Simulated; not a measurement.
**C3H11SbSi: one molecule under many settings**

Aim: run C3H11SbSi under a spread of inputs, and see what each costs and gives.

Program: an electronic-structure code, Gaussian basis. Level of theory: the settings change from run to run. These are calculated values, not measurements.

## (1) The geometry

The geometry comes from an earlier relaxation with PBE0-D4 in a triple-zeta def2 set; it is a stationary point, not always the lowest conformer. Sb takes a core potential in def2 sets; no spin-orbit term is included.

SMILES `C[CH](C)[SbH][SiH3]`, 16 atoms, charge 0, spin multiplicity 1.

Atoms are counted from 1 here; the program's logs count them from 0.

Bond lengths: C1–C2 1.516 Å, C1–H6 1.097 Å, C1–H7 1.094 Å, C1–H8 1.092 Å, C2–C3 1.520 Å, C2–Sb4 2.194 Å, C2–H9 1.095 Å, C3–H10 1.093 Å, C3–H11 1.096 Å, C3–H12 1.094 Å, Sb4–Si5 2.572 Å, Sb4–H13 1.713 Å, Si5–H14 1.490 Å, Si5–H15 1.488 Å, Si5–H16 1.487 Å. Angles: C2–C1–H6 110.3°, C2–C1–H7 111.2°, C2–C1–H8 112.5°, H6–C1–H7 107.5°, H6–C1–H8 107.5°, H7–C1–H8 107.6°, C1–C2–C3 111.8°, C1–C2–Sb4 114.2°, C1–C2–H9 109.5°, C3–C2–Sb4 108.4°, C3–C2–H9 109.1°, Sb4–C2–H9 103.4°, C2–C3–H10 112.3°, C2–C3–H11 110.4°, C2–C3–H12 111.2°, H10–C3–H11 107.7°, H10–C3–H12 107.8°, H11–C3–H12 107.2° and more.

Geometry (Å):

```csv
atom,x (Å),y (Å),z (Å)
C1,-0.0159,-1.0998,-0.8190
C2,0.9099,-0.1028,-0.1501
C3,1.9641,0.4235,-1.1111
Sb4,-0.1172,1.6107,0.7557
Si5,-1.9847,0.2663,1.9036
H6,0.5634,-1.9183,-1.2636
H7,-0.5906,-0.6300,-1.6220
H8,-0.7280,-1.5432,-0.1201
H9,1.4068,-0.5791,0.7019
H10,2.6595,1.1134,-0.6273
H11,2.5506,-0.4041,-1.5264
H12,1.5049,0.9492,-1.9539
H13,-1.0955,1.8966,-0.6209
H14,-1.3568,-0.6784,2.8691
H15,-2.8654,1.1925,2.6649
H16,-2.8281,-0.5193,0.9634
```

## (2) B2GP-PLYP/def2-mTZVPP

This run has atoms shaken by 0.08 Å, a point charge of 0.50 e beside it, high accuracy.

File in.yaml:

```yaml
crystal:
  periodic: [false, false, false]
  atoms:
    - {symbol: C, position_ang: [0.054207, -1.070211, -0.898229]}
    - {symbol: C, position_ang: [0.829172, -0.057367, -0.088727]}
    - {symbol: C, position_ang: [1.970838, 0.507995, -1.073807]}
    - {symbol: Sb, position_ang: [-0.100732, 1.453810, 0.928818]}
    - {symbol: Si, position_ang: [-1.884196, 0.289863, 1.942712]}
    - {symbol: H, position_ang: [0.545375, -1.991717, -1.265120]}
    - {symbol: H, position_ang: [-0.672906, -0.605680, -1.667669]}
    - {symbol: H, position_ang: [-0.748057, -1.636286, -0.062537]}
    - {symbol: H, position_ang: [1.451209, -0.520562, 0.693793]}
    - {symbol: H, position_ang: [2.606440, 1.090487, -0.725023]}
    - {symbol: H, position_ang: [2.602973, -0.473335, -1.637502]}
    - {symbol: H, position_ang: [1.549812, 0.908076, -1.974462]}
    - {symbol: H, position_ang: [-1.046734, 1.966672, -0.641260]}
    - {symbol: H, position_ang: [-1.335455, -0.615719, 2.852803]}
    - {symbol: H, position_ang: [-2.952171, 1.069411, 2.677621]}
    - {symbol: H, position_ang: [-2.799564, -0.587342, 0.859891]}
basis:
  gaussian: {orbitals: def2-mTZVPP, point_charges: [{charge: 0.50, position_ang: [7.587, 0.965, 0.411]}]}
hamiltonian: {xc: {name: B2GP-PLYP}}
accuracy: high
```

Started as:

```sh
$ dft run in.yaml --threads 4 --pin off --events-out ev --progress --plain --max-ram 11315MiB
```

The log of the run:

```text
Functional definition: B2GP-PLYP
  name "B2GP-PLYP"
  cite "Karton, Tarnopolsky, Lamère, Schatz & Martin, J. Phys. Chem. A 112, 12868 (2008) doi:10.1021/jp801805p"
  cite "Becke, Phys. Rev. A 38, 3098 (1988) doi:10.1103/PhysRevA.38.3098"
  cite "Lee, Yang & Parr, Phys. Rev. B 37, 785 (1988) doi:10.1103/PhysRevB.37.785"
  parameter a = 0.65
  parameter c = 0.36
  exchange = (1 - a)*b88_x + a*exact_x
  correlation = (1 - c)*lyp_c + c*(mp2_os + mp2_ss)
4041 factors; integrals over basis functions are off by at most 1.5e-8 eV
mean field evaluation 1: about -17671.7507 eV, gradient 4.2e1 eV
mean field evaluation 2: about -17671.8654 eV, gradient 4.2e1 eV
mean field evaluation 4: about -17676.3365 eV, gradient 3.9e0 eV
mean field evaluation 8: about -17676.3853 eV, gradient 2.4e-1 eV
mean field evaluation 16: about -17676.3855 eV, gradient 8.4e-5 eV
mean field -17676.38552975 eV, -649.5951867340 hartree, gradient 5.5e-8 eV, S^2 0.000000; 0 other end points of the search recorded, 0 dependent functions left out
12 core orbitals not correlated: weight in the atoms' cores, before any rotation towards them, 1.000 or more for the frozen orbitals, at most 0.000 for the correlated occupied ones
reference -17676.38555483 eV, -649.5951876556 hartree; 21, 21 occupied and 142, 142 virtual orbitals, 4041 factors
second order -23.37324401 eV of doubles, -0.00000000 eV of singles
Total energy: -17684.79992268 eV, -649.9044099704 hartree
```

Wall time 16 s (4 threads of Arm Neoverse V2, shared host); peak memory 1.1 GiB.

## (3) B3LYP5/def2-SVPD

Set apart from the defaults: unrestricted orbitals, high accuracy.

File in.yaml:

```yaml
crystal:
  periodic: [false, false, false]
  atoms:
    - {symbol: C, position_ang: [-0.015904, -1.099768, -0.818960]}
    - {symbol: C, position_ang: [0.909940, -0.102801, -0.150080]}
    - {symbol: C, position_ang: [1.964051, 0.423517, -1.111129]}
    - {symbol: Sb, position_ang: [-0.117210, 1.610733, 0.755656]}
    - {symbol: Si, position_ang: [-1.984733, 0.266319, 1.903641]}
    - {symbol: H, position_ang: [0.563405, -1.918325, -1.263559]}
    - {symbol: H, position_ang: [-0.590621, -0.629978, -1.622030]}
    - {symbol: H, position_ang: [-0.727956, -1.543205, -0.120069]}
    - {symbol: H, position_ang: [1.406781, -0.579148, 0.701887]}
    - {symbol: H, position_ang: [2.659517, 1.113410, -0.627251]}
    - {symbol: H, position_ang: [2.550587, -0.404054, -1.526377]}
    - {symbol: H, position_ang: [1.504904, 0.949155, -1.953948]}
    - {symbol: H, position_ang: [-1.095519, 1.896563, -0.620891]}
    - {symbol: H, position_ang: [-1.356811, -0.678412, 2.869135]}
    - {symbol: H, position_ang: [-2.865408, 1.192485, 2.664920]}
    - {symbol: H, position_ang: [-2.828123, -0.519292, 0.963356]}
basis:
  gaussian: {orbitals: def2-SVPD}
magnetization: {spin_polarized: true, initial_magnetization: 0}
hamiltonian: {xc: {name: B3LYP5}}
accuracy: high
```

The command is unchanged.

The log of the run, shortened:

```text
Functional definition: B3LYP5
  name "B3LYP5"
  cite "Stephens, Devlin, Chabalowski & Frisch, J. Phys. Chem. 98, 11623 (1994) doi:10.1021/j100096a001"
  cite "Becke, Phys. Rev. A 38, 3098 (1988) doi:10.1103/PhysRevA.38.3098"
  cite "Lee, Yang & Parr, Phys. Rev. B 37, 785 (1988) doi:10.1103/PhysRevB.37.785"
  cite "Vosko, Wilk & Nusair, Can. J. Phys. 58, 1200 (1980) doi:10.1139/p80-159"
[...]
4287 factors; integrals over basis functions are off by at most 3.7e-9 eV
[...]
mean field -17697.16720175 eV, -650.3588990934 hartree, gradient 5.7e-8 eV, S^2 0.000000; 0 other end points of the search recorded, 0 dependent functions left out
reference -17697.16725572 eV, -650.3589010770 hartree; 33, 33 occupied and 171, 171 virtual orbitals, 4287 factors
Total energy: -17697.16725572 eV, -650.3589010770 hartree
```

Run time: 26 s. Hardware: 4 threads of Arm Neoverse V2, shared host; peak memory 1.9 GiB.

⟨S²⟩ 0.000.

## (4) SVWN5/def2-mTZVPP

Set apart from the defaults: multiplicity 3.

in.yaml: that of step 3 with these lines changed.

```diff
@@ -20,5 +20,4 @@
 basis:
-  gaussian: {orbitals: def2-SVPD}
-magnetization: {spin_polarized: true, initial_magnetization: 0}
-hamiltonian: {xc: {name: B3LYP5}}
-accuracy: high
+  gaussian: {orbitals: def2-mTZVPP}
+magnetization: {spin_polarized: true, initial_magnetization: 2}
+hamiltonian: {xc: {name: SVWN5}}
```

Launched as before.

The log of the run:

```text
Functional definition: SVWN5
  name "SVWN5"
  cite "Dirac, Proc. Camb. Phil. Soc. 26, 376 (1930) doi:10.1017/S0305004100016108"
  cite "Slater, Phys. Rev. 81, 385 (1951) doi:10.1103/PhysRev.81.385"
  cite "Vosko, Wilk & Nusair, Can. J. Phys. 58, 1200 (1980) doi:10.1139/p80-159"
  exchange = slater_x
  correlation = vwn5_c
1806 factors; their error is unknown
mean field evaluation 1: about -17609.3667 eV, gradient 6.3e1 eV
mean field evaluation 2: about -17447.3928 eV, gradient 1.5e2 eV
mean field evaluation 4: about -17623.8932 eV, gradient 2.7e1 eV
mean field evaluation 8: about -17629.4467 eV, gradient 7.0e-1 eV
mean field evaluation 16: about -17629.4148 eV, gradient 6.7e-3 eV
mean field evaluation 32: about -17628.8951 eV, gradient 3.9e0 eV
mean field evaluation 64: about -17629.1423 eV, gradient 5.0e0 eV
mean field -17629.41479546 eV, -647.8690440866 hartree, gradient 1.1e-5 eV, S^2 2.002347; 6 other end points of the search recorded, 0 dependent functions left out
reference -17629.41484538 eV, -647.8690459212 hartree; 34, 32 occupied and 141, 143 virtual orbitals, 1806 factors
Total energy: -17629.41484538 eV, -647.8690459212 hartree
```

It took 5.5 s on 4 threads of Arm Neoverse V2, shared host.

⟨S²⟩ 2.002.

## (5) HSE06/def2-TZVP

Options: charge +1, multiplicity 2, D3(BJ) dispersion.

in.yaml: that of step 4 with these lines changed.

```diff
@@ -20,4 +20,6 @@
 basis:
-  gaussian: {orbitals: def2-mTZVPP}
-magnetization: {spin_polarized: true, initial_magnetization: 2}
-hamiltonian: {xc: {name: SVWN5}}
+  gaussian: {orbitals: def2-TZVP}
+total_charge: 1
+magnetization: {spin_polarized: true, initial_magnetization: 1}
+hamiltonian: {xc: {name: HSE06}, dispersion: d3bj}
+output: {forces: true}
```

Same command.

The log of the run:

```text
Functional definition: HSE06
  name "HSE06"
  cite "Heyd, Scuseria & Ernzerhof, J. Chem. Phys. 118, 8207 (2003) doi:10.1063/1.1564060"
  cite "Krukau, Vydrov, Izmaylov & Scuseria, J. Chem. Phys. 125, 224106 (2006) doi:10.1063/1.2404663"
  cite "Heyd & Scuseria, J. Chem. Phys. 120, 7274 (2004) doi:10.1063/1.1668634"
  cite "Ernzerhof & Perdew, J. Chem. Phys. 109, 3313 (1998) doi:10.1063/1.476928"
  cite "Perdew, Burke & Ernzerhof, Phys. Rev. Lett. 77, 3865 (1996) doi:10.1103/PhysRevLett.77.3865"
  parent pbe
  parameter a = 0.25
  parameter omega = 0.11/bohr
  # The whole range is PBE's own exchange, as in plane waves. The composition of these papers is wPBEh.
  exchange = pbe_x - a*pbe_x_sr(omega) + a*exact_x_sr(omega)
  correlation = pbe_c
1733 factors; their error is unknown
126 factors; integrals over basis functions are off by at most 4.4e-7 eV
mean field evaluation 1: about -17668.6091 eV, gradient 6.6e1 eV
mean field evaluation 2: about -17503.8943 eV, gradient 1.5e2 eV
mean field evaluation 4: about -17689.8512 eV, gradient 1.4e1 eV
mean field evaluation 8: about -17690.7829 eV, gradient 2.3e-1 eV
mean field evaluation 16: about -17690.9601 eV, gradient 1.5e-3 eV
mean field evaluation 32: about -17690.1356 eV, gradient 6.5e0 eV
mean field -17690.96005542 eV, -650.1307906733 hartree, gradient 6.1e-5 eV, S^2 0.754118; 3 other end points of the search recorded, 0 dependent functions left out
the calculation of the forces begins
reference -17690.96011032 eV, -650.1307926908 hartree; 33, 32 occupied and 213, 214 virtual orbitals, 1733 factors
Total energy: -17691.28413621 eV, -650.1427004228 hartree
Atom 0 at    -0.015904    -1.099768    -0.818960 Å, force    -0.999027     0.798395     0.404407 eV/Å
Atom 1 at     0.909940    -0.102801    -0.150080 Å, force     1.800466    -0.650339    -0.543473 eV/Å
Atom 2 at     1.964051     0.423517    -1.111129 Å, force     0.010605     0.255827    -0.016307 eV/Å
Atom 3 at    -0.117210     1.610733     0.755656 Å, force    -0.983922    -1.155750    -0.823853 eV/Å
Atom 4 at    -1.984733     0.266319     1.903641 Å, force    -1.005330    -0.228519     1.423758 eV/Å
Atom 5 at     0.563405    -1.918325    -1.263559 Å, force     0.235537     0.152921     0.115592 eV/Å
Atom 6 at    -0.590621    -0.629978    -1.622030 Å, force     0.022061    -0.089779    -0.108750 eV/Å
Atom 7 at    -0.727956    -1.543205    -0.120069 Å, force     0.028946    -0.119726    -0.029583 eV/Å
Atom 8 at     1.406781    -0.579148     0.701887 Å, force    -0.088308     0.195814     0.149683 eV/Å
Atom 9 at     2.659517     1.113410    -0.627251 Å, force     0.042254    -0.071821    -0.023673 eV/Å
Atom 10 at     2.550587    -0.404054    -1.526377 Å, force    -0.086178     0.004552     0.085606 eV/Å
Atom 11 at     1.504904     0.949155    -1.953948 Å, force     0.020943    -0.053451    -0.014946 eV/Å
Atom 12 at    -1.095519     1.896563    -0.620891 Å, force     0.243880     0.457051     0.118258 eV/Å
Atom 13 at    -1.356811    -0.678412     2.869135 Å, force     0.251828     0.167691    -0.192619 eV/Å
Atom 14 at    -2.865408     1.192485     2.664920 Å, force     0.179570     0.082734    -0.154046 eV/Å
Atom 15 at    -2.828123    -0.519292     0.963356 Å, force     0.326674     0.254400    -0.390056 eV/Å
Dipole moment:     0.072812    -0.124428    -0.038940 e Å
```

Run time: 19 s. Hardware: 4 threads of Arm Neoverse V2, shared host; peak memory 1.1 GiB.

Largest force 1.990 eV/Å, ⟨S²⟩ 0.754.

(Part 1 of 2 ends here.)
